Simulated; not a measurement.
Write the native input for the program that does the following.

* Task: single point
* Functional: PBE
* Potentials or basis: built-in PAW
* Cutoff: 420 eV (not typed: the program's choice for these potentials)
* k mesh: 10 × 10 × 3
* Occupations: fermi-dirac, width 0.05 eV
* Spin: collinear spin, ferromagnetic start
* Starting moments: [2.0, 2.0, 0.0, 0.0, 0.0, 0.0, 0.0] μB

The system is MgCo2O4.

```
Co Mg O
1.0
     3.14772    0.00000    0.00000
     1.56917    2.73029    0.00000
     0.04396    1.71337   10.20081
Co Mg O
2 1 4
Direct
  0.61486 0.75673 0.53048
  0.12898 0.75493 0.97449
  0.90010 0.17148 0.24631
  0.23147 0.55131 0.14753
  0.61874 0.75880 0.36138
  0.31450 0.37933 0.58978
  0.77911 0.45522 0.91298
```

The cell comes from a database or a generator and needn't be the stable form of this composition.

The cell isn't the ideal one: atoms moved at random, drawn with an rms of 0.05 Å.

One way to write it, as run:

input.yaml

```yaml
crystal:
  lattice:
    - [3.147724978, 0.0, 0.0]
    - [1.5691657662, 2.7302887622, 0.0]
    - [0.0439623626, 1.7133720753, 10.2008060131]
  atoms:
    - { symbol: Co, position: [0.614859, 0.756731, 0.530478], spin: 2.0 }
    - { symbol: Co, position: [0.128979, 0.754927, 0.974491], spin: 2.0 }
    - { symbol: Mg, position: [0.900096, 0.171484, 0.246307] }
    - { symbol: O, position: [0.231466, 0.551308, 0.147527] }
    - { symbol: O, position: [0.618745, 0.758797, 0.361379] }
    - { symbol: O, position: [0.314502, 0.379333, 0.589784] }
    - { symbol: O, position: [0.779114, 0.455216, 0.912977] }
hamiltonian:
  xc: pbe
  pseudopotentials: { kind: paw }
magnetization:
  spin_polarized: true
kpoints:
  mp_grid: { grid: [10, 10, 3] }
scf:
  occupations: { method: fermi_dirac, width: 0.05 }
output:
  forces: true
  stress: true
  eigenvalues: true
  write_density: true
  write_potential: true
  elf: true
  volumetric_format: npy
```

Potentials or basis: built-in PAW.

Run with:

```console
$ dft run input.yaml --threads 4 --pin off --max-ram 10240MiB --backend cpu --events-out ev --progress --plain --runs-dir out
```

Results of the run:

- Pressure: -1.2 GPa
- Largest force: 1.196 eV/Å
- Band gap on the k mesh: none (metal or under the smearing width)
- Net moment: 0.09 μB per cell
- Absolute moment: 6.74 μB per cell
- Site moments: Co +2.31, -2.32; Mg -0.00; O -0.22, +0.28, +0.36, -0.36 μB

Caveat: the pressure holds a Pulay correction of +0.6 GPa for the finite cutoff; semilocal functionals often make such compounds metallic where correlation or magnetic order opens a gap, which also shifts bond lengths; the starting moments weren't kept.

Run time: 2.2 min on 4 threads of Arm Neoverse V1, with other jobs on the host, peak memory 1.3 GiB.
